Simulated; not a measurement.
# Ca: single points about a listed cell

A set of self-consistent runs on Ca under moves of single atoms, random distortions, further strains and shifts, swapped elements, distortions that keep the symmetry, to map its energy surface near the listed cell.

The COD cell was measured well above room temperature, so it is larger than a cold one.

Program: an electronic-structure code. Level of theory: DFT PBEsol, scalar-relativistic, plane waves, PAW. These are calculated values, not measurements.

1 further run of the same task is left out (set aside as unsound or not needed).

## Step 1: The structure to begin with

The structure is hexagonal, space group P6_3/mmc (No. 194). The conventional cell has a = 3.980 Å, b = 3.980 Å, c = 6.520 Å, α = 90.00°, β = 90.00°, γ = 120.00°. Ca (site symmetry -6m2) is surrounded by 12 Ca at 3.98 to 3.99 Å.

Coordinates:

```
Ca
1.0
     3.98000    0.00000    0.00000
    -1.99000    3.44678    0.00000
     0.00000    0.00000    6.52000
Ca
2
Direct
  0.33333 0.66667 0.25000
  0.66667 0.33333 0.75000
```

The structure comes from the Crystallography Open Database.

## Step 2: A distortion of lower symmetry

What differs from the listed cell: strain xx, yy, zz, yz, xz, xy = +1.8, +2.5, +0.6, +0.8, +0.3, +2.0 %; atoms moved by 0.10 Å root mean square, at most 0.10 Å.

Input file input.yaml:

```yaml
crystal:
  lattice:
    - [4.0522763119, 0.0795999904, 0.0109847987]
    - [-1.9572025421, 3.4938740379, 0.0235984297]
    - [0.0179952, 0.0550288, 6.557164]
  atoms:
    - { symbol: Ca, position: [0.3333721877, 0.6520559315, 0.2375306748] }
    - { symbol: Ca, position: [0.6666278123, 0.3479440685, 0.7624693252] }
basis:
  ecutwfc: 420
kpoints:
  mp_grid: { grid: [10, 10, 6] }
hamiltonian:
  xc: pbesol
scf:
  occupations: { method: gaussian, width: 0.1 }
output:
  forces: true
  stress: true
  eigenvalues: true
```

On the command line:

```
$ dft run input.yaml --threads 1 --pin off --max-ram 1331MiB --backend cpu --events-out ev --progress --plain --runs-dir out
```

Standard output, shortened:

```text
Warning: RAYON_NUM_THREADS=1 ignored (pool sized by the plan → 1); use --threads N
[...]
Pseudopotentials: kind: paw
Pseudopotential: Ca, paw, valence charge 10, recommended cutoff 420 eV (normal), Ca.paw
Functional definition: PBEsol
[...]
Crystal: 2 atoms, lattice volume = 93.852 Å³
Basis set: ecut = 420 eV, 1811 PW (Γ), exchange–correlation on 60×54×90 points (8 copies of the dense FFT grid, shifted against one another)
Bands: 14, of which v1, the nominal top of the filled ones, is band 10 counted from 1 (9 counted from 0)
Symmetry: 2 space group operations
Space group: P-1 (ITA 2), of the structure as read, at distance tolerance 4.5e-5 Å
k-points: 304 of 600
[...]
SCF iter   1: F=—  HF=-3587.354099 eV  |F-HF|=—  |Δ(HF+E_count)|=         —  Δρ=2.20e-3  dr2=5.91e-3  ethr=1.77e-3  ⟨swp⟩=7.5  Hψ=28721  notcnv=0
[...]
SCF iter   6: F=-3587.352591 eV  HF=-3587.352591 eV  |F-HF|=9.37e-9  |Δ(HF+E_count)|=   1.82e-8  Δρ=3.94e-6  dr2=2.54e-8  ethr=5.00e-10  ⟨swp⟩=5.5  Hψ=19552  notcnv=0
[...]
SCF converged after 6 iterations
Free energy (F): -3587.352591 eV
[...]
E sigma→0 (E₀):  -3587.345704 eV
Entropy (-TS):   -0.013773 eV (-6.887 meV/atom)
Fermi energy:    4.234629 eV
[...]
--- Forces (eV/Å), atoms counted from 1 ---
  atom   1  Ca    -0.05979323     0.03557285     0.19213087
  atom   2  Ca     0.05979323    -0.03557285    -0.19213087
[...]
--- Stress (GPa, compression-positive) ---
       -1.936089      -0.379143      -0.097769
       -0.379143      -2.271673      -0.031979
       -0.097769      -0.031979      -1.399074
  P = ⅓ Tr σ = -1.8689 GPa (-18.689 kbar)
--- Band table (eV; the first three rows and the last of 304) ---
  k-point 0: bands = ["-37.9205", "-37.9106", "-19.0210", "-18.9422", "-18.9361", "-18.9239", "-18.9233", "-18.9177", "0.3337", "3.2527", "4.0063", "6.1992", "6.3857", "6.4601"]
[...]
```

It took 11 s on 1 thread of an x86-64 CPU, shared host; peak memory 0.63 GiB.

Sizes of the forces (eV/Å): Ca1 0.20, Ca2 0.20.

## Step 3: One atom moved

What differs from the listed cell: atom 1 (Ca) moved by 0.15 Å.

Input file input.yaml:

```yaml
crystal:
  lattice:
    - [3.9799995206, 0.0, 0.0]
    - [-1.9899997603, 3.4467806919, 0.0]
    - [0.0, 0.0, 6.52]
  atoms:
    - { symbol: Ca, position: [0.3710217801, 0.6666666667, 0.25] }
    - { symbol: Ca, position: [0.6666666667, 0.3333333333, 0.75] }
basis:
  ecutwfc: 420
kpoints:
  mp_grid: { grid: [12, 12, 6] }
hamiltonian:
  xc: pbesol
scf:
  occupations: { method: gaussian, width: 0.1 }
output:
  forces: true
  stress: true
  eigenvalues: true
```

On the command line:

```
$ dft run input.yaml --threads 1 --pin off --max-ram 1331MiB --backend cpu --events-out ev --progress --plain --runs-dir out
```

Standard output, shortened:

```text
Warning: RAYON_NUM_THREADS=1 ignored (pool sized by the plan → 1); use --threads N
[...]
[... 3 set-up lines as earlier in the session ...]
[...]
Crystal: 2 atoms, lattice volume = 89.443 Å³
Basis set: ecut = 420 eV, 1761 PW (Γ), exchange–correlation on 54×54×90 points (8 copies of the dense FFT grid, shifted against one another)
Bands: 14, of which v1, the nominal top of the filled ones, is band 10 counted from 1 (9 counted from 0)
Symmetry: 4 space group operations
Space group: P21/m (ITA 11), of the structure as read, at distance tolerance 4.5e-5 Å
k-points: 296 of 864
[...]
SCF iter   1: F=—  HF=-3587.423703 eV  |F-HF|=—  |Δ(HF+E_count)|=         —  Δρ=2.30e-3  dr2=6.43e-3  ethr=1.77e-3  ⟨swp⟩=7.3  Hψ=27430  notcnv=0
[...]
SCF iter   6: F=-3587.422270 eV  HF=-3587.422270 eV  |F-HF|=5.14e-10  |Δ(HF+E_count)|=   3.22e-8  Δρ=3.00e-6  dr2=9.99e-9  ethr=5.00e-10  ⟨swp⟩=5.1  Hψ=18544  notcnv=0
[...]
SCF converged after 6 iterations
Free energy (F): -3587.422270 eV
[...]
E sigma→0 (E₀):  -3587.416350 eV
Entropy (-TS):   -0.011841 eV (-5.921 meV/atom)
Fermi energy:    4.541148 eV
[...]
--- Forces (eV/Å), atoms counted from 1 ---
  atom   1  Ca    -0.05274734     0.00774024     0.00000000
  atom   2  Ca     0.05274734    -0.00774024     0.00000000
[...]
--- Stress (GPa, compression-positive) ---
       -1.469229      -0.221376       0.000000
       -0.221376      -1.462687      -0.000000
        0.000000      -0.000000      -1.340964
  P = ⅓ Tr σ = -1.4243 GPa (-14.243 kbar)
--- Band table (eV; the first three rows and the last of 296) ---
  k-point 0: bands = ["-37.4986", "-37.4881", "-18.6071", "-18.5195", "-18.5108", "-18.5000", "-18.4995", "-18.4939", "0.5556", "3.4905", "4.2762", "6.6741", "6.6999", "6.7547"]
[...]
```

Run time: 10 s. Hardware: 1 thread of an x86-64 CPU, shared host; peak memory 0.61 GiB.

## Step 4: A distortion that keeps the symmetry

What differs from the listed cell: strain xx, yy, zz, yz, xz, xy = -2.0, -2.0, -5.0, +0.0, +0.0, +0.0 %.

Input file input.yaml:

```yaml
crystal:
  lattice:
    - [3.90234973, 0.0, 0.0]
    - [-1.951174865, 3.3795340006, 0.0]
    - [0.0, 0.0, 6.1971948]
  atoms:
    - { symbol: Ca, position: [0.3333333333, 0.6666666667, 0.25] }
    - { symbol: Ca, position: [0.6666666667, 0.3333333333, 0.75] }
basis:
  ecutwfc: 420
kpoints:
  mp_grid: { grid: [12, 12, 8] }
hamiltonian:
  xc: pbesol
scf:
  occupations: { method: gaussian, width: 0.1 }
output:
  forces: true
  stress: true
  eigenvalues: true
```

On the command line:

```
$ dft run input.yaml --threads 1 --pin off --max-ram 1331MiB --backend cpu --events-out ev --progress --plain --runs-dir out
```

Standard output, shortened:

```text
Warning: RAYON_NUM_THREADS=1 ignored (pool sized by the plan → 1); use --threads N
[...]
[... 3 set-up lines as earlier in the session ...]
[...]
Crystal: 2 atoms, lattice volume = 81.729 Å³
Basis set: ecut = 420 eV, 1617 PW (Γ), exchange–correlation on 54×54×90 points (8 copies of the dense FFT grid, shifted against one another)
Bands: 14, of which v1, the nominal top of the filled ones, is band 10 counted from 1 (9 counted from 0)
Symmetry: 24 space group operations
Space group: P63/mmc (ITA 194), of the structure as read, at distance tolerance 4.3e-5 Å
k-points: 95 of 1152
[...]
SCF iter   1: F=—  HF=-3587.457049 eV  |F-HF|=—  |Δ(HF+E_count)|=         —  Δρ=2.39e-3  dr2=6.11e-3  ethr=1.77e-3  ⟨swp⟩=7.0  Hψ=8595  notcnv=0
[...]
SCF iter   6: F=-3587.455659 eV  HF=-3587.455659 eV  |F-HF|=3.87e-10  |Δ(HF+E_count)|=   3.69e-8  Δρ=1.93e-6  dr2=4.08e-9  ethr=5.00e-10  ⟨swp⟩=5.2  Hψ=5807  notcnv=0
[...]
SCF converged after 6 iterations
Free energy (F): -3587.455659 eV
[...]
E sigma→0 (E₀):  -3587.450516 eV
Entropy (-TS):   -0.010287 eV (-5.143 meV/atom)
Fermi energy:    5.174265 eV
[...]
--- Forces (eV/Å), atoms counted from 1 ---
  atom   1  Ca     0.00000000    -0.00000000     0.00000000
  atom   2  Ca     0.00000000     0.00000000     0.00000000
[...]
--- Stress (GPa, compression-positive) ---
       -0.391284       0.000000       0.000000
        0.000000      -0.391284       0.000000
        0.000000       0.000000       0.798107
  P = ⅓ Tr σ = 0.0052 GPa (0.052 kbar)
--- Band table (eV; the first three rows and the last of 95) ---
  k-point 0: bands = ["-36.6653", "-36.6471", "-17.8195", "-17.6828", "-17.6828", "-17.6573", "-17.6573", "-17.6498", "1.0082", "4.1646", "5.0882", "7.4291", "7.4291", "7.5716"]
[...]
```

It took 3.3 s on 1 thread of an x86-64 CPU, shared host; peak memory 0.43 GiB.

## Step 5: A distortion of lower symmetry

Against the listed cell: strain xx, yy, zz, yz, xz, xy = -1.6, -1.6, -0.1, +0.0, +0.0, +0.0 %; atoms moved by 0.15 Å root mean square, at most 0.15 Å.

Input file input.yaml:

```yaml
crystal:
  lattice:
    - [3.9155633284, 0.0, 0.0]
    - [-1.9577816642, 3.3909773125, 0.0]
    - [0.0, 0.0, 6.5122412]
  atoms:
    - { symbol: Ca, position: [0.3333333333, 0.6666666667, 0.273006135] }
    - { symbol: Ca, position: [0.6666666667, 0.3333333333, 0.726993865] }
basis:
  ecutwfc: 420
kpoints:
  mp_grid: { grid: [12, 12, 6] }
hamiltonian:
  xc: pbesol
scf:
  occupations: { method: gaussian, width: 0.1 }
output:
  forces: true
  stress: true
  eigenvalues: true
```

On the command line:

```
$ dft run input.yaml --threads 1 --pin off --max-ram 1331MiB --backend cpu --events-out ev --progress --plain --runs-dir out
```

Standard output, shortened:

```text
Warning: RAYON_NUM_THREADS=1 ignored (pool sized by the plan → 1); use --threads N
[...]
[... 3 set-up lines as earlier in the session ...]
[...]
Crystal: 2 atoms, lattice volume = 86.467 Å³
Basis set: ecut = 420 eV, 1713 PW (Γ), exchange–correlation on 54×54×90 points (8 copies of the dense FFT grid, shifted against one another)
Bands: 14, of which v1, the nominal top of the filled ones, is band 10 counted from 1 (9 counted from 0)
Symmetry: 12 space group operations
Space group: P-3m1 (ITA 164), of the structure as read, at distance tolerance 4.4e-5 Å
k-points: 100 of 864
[...]
SCF iter   1: F=—  HF=-3587.386376 eV  |F-HF|=—  |Δ(HF+E_count)|=         —  Δρ=2.40e-3  dr2=6.53e-3  ethr=1.77e-3  ⟨swp⟩=7.3  Hψ=9177  notcnv=0
[...]
SCF iter   6: F=-3587.384872 eV  HF=-3587.384872 eV  |F-HF|=4.34e-9  |Δ(HF+E_count)|=   3.70e-9  Δρ=3.78e-6  dr2=2.52e-8  ethr=5.00e-10  ⟨swp⟩=5.3  Hψ=6288  notcnv=0
[...]
SCF converged after 6 iterations
Free energy (F): -3587.384872 eV
[...]
E sigma→0 (E₀):  -3587.379716 eV
Entropy (-TS):   -0.010310 eV (-5.155 meV/atom)
Fermi energy:    4.761489 eV
[...]
--- Forces (eV/Å), atoms counted from 1 ---
  atom   1  Ca    -0.00000000    -0.00000000    -0.43049776
  atom   2  Ca     0.00000000     0.00000000     0.43049776
[...]
--- Stress (GPa, compression-positive) ---
       -0.663740       0.000000      -0.000000
        0.000000      -0.663740      -0.000000
       -0.000000       0.000000      -0.549375
  P = ⅓ Tr σ = -0.6256 GPa (-6.256 kbar)
--- Band table (eV; the first three rows and the last of 100) ---
  k-point 0: bands = ["-37.1710", "-37.1553", "-18.3035", "-18.1859", "-18.1859", "-18.1638", "-18.1638", "-18.1625", "0.7192", "3.6428", "4.4800", "6.9752", "6.9752", "7.0226"]
[...]
```

Run time: 5.4 s. Hardware: 1 thread of an x86-64 CPU, shared host; peak memory 0.44 GiB.

Sizes of the forces (eV/Å): Ca1 0.43, Ca2 0.43.

## Step 6: A change within a subgroup

The change: strain xx, yy, zz, yz, xz, xy = +6.0, +4.0, +2.6, +0.0, +0.0, -4.0 %; atoms moved by 0.25 Å root mean square, at most 0.25 Å.

Input file input.yaml:

```yaml
crystal:
  lattice:
    - [4.2188392918, -0.1591999808, 0.0]
    - [-2.2472908736, 3.6631489402, 0.0]
    - [0.0, 0.0, 6.6901068]
  atoms:
    - { symbol: Ca, position: [0.2657989841, 0.6099878761, 0.25] }
    - { symbol: Ca, position: [0.7342010159, 0.3900121239, 0.75] }
basis:
  ecutwfc: 420
kpoints:
  mp_grid: { grid: [10, 10, 6] }
hamiltonian:
  xc: pbesol
scf:
  occupations: { method: gaussian, width: 0.1 }
output:
  forces: true
  stress: true
  eigenvalues: true
```

On the command line:

```
$ dft run input.yaml --threads 1 --pin off --max-ram 1331MiB --backend cpu --events-out ev --progress --plain --runs-dir out
```

Standard output, shortened:

```text
Warning: RAYON_NUM_THREADS=1 ignored (pool sized by the plan → 1); use --threads N
[...]
[... 3 set-up lines as earlier in the session ...]
[...]
Crystal: 2 atoms, lattice volume = 100.997 Å³
Basis set: ecut = 420 eV, 1973 PW (Γ), exchange–correlation on 60×60×90 points (8 copies of the dense FFT grid, shifted against one another)
Bands: 14, of which v1, the nominal top of the filled ones, is band 10 counted from 1 (9 counted from 0)
[... 1 set-up line as earlier in the session ...]
Space group: P21/m (ITA 11), of the structure as read, at distance tolerance 4.7e-5 Å
k-points: 208 of 600
[...]
SCF iter   1: F=—  HF=-3587.202622 eV  |F-HF|=—  |Δ(HF+E_count)|=         —  Δρ=2.15e-3  dr2=6.41e-3  ethr=1.77e-3  ⟨swp⟩=7.5  Hψ=19547  notcnv=0
[...]
SCF iter   6: F=-3587.200981 eV  HF=-3587.200981 eV  |F-HF|=7.22e-9  |Δ(HF+E_count)|=   2.98e-8  Δρ=4.71e-6  dr2=2.79e-8  ethr=5.00e-10  ⟨swp⟩=5.8  Hψ=14882  notcnv=0
[...]
SCF converged after 6 iterations
Free energy (F): -3587.200981 eV
[...]
E sigma→0 (E₀):  -3587.194744 eV
Entropy (-TS):   -0.012473 eV (-6.236 meV/atom)
Fermi energy:    3.763476 eV
[...]
--- Forces (eV/Å), atoms counted from 1 ---
  atom   1  Ca     0.20853806     0.09110990     0.00000000
  atom   2  Ca    -0.20853806    -0.09110990     0.00000000
[...]
--- Stress (GPa, compression-positive) ---
       -2.605928       0.845425       0.000000
        0.845425      -3.112011       0.000000
        0.000000       0.000000      -1.840886
  P = ⅓ Tr σ = -2.5196 GPa (-25.196 kbar)
--- Band table (eV; the first three rows and the last of 208) ---
  k-point 0: bands = ["-38.5627", "-38.5548", "-19.6492", "-19.5859", "-19.5707", "-19.5703", "-19.5665", "-19.5595", "0.0234", "2.8676", "3.5482", "5.5665", "5.6182", "5.7914"]
[...]
```

Wall time 13 s (1 thread of an x86-64 CPU, shared host); peak memory 0.56 GiB.

(Part 1 of 2 ends here.)
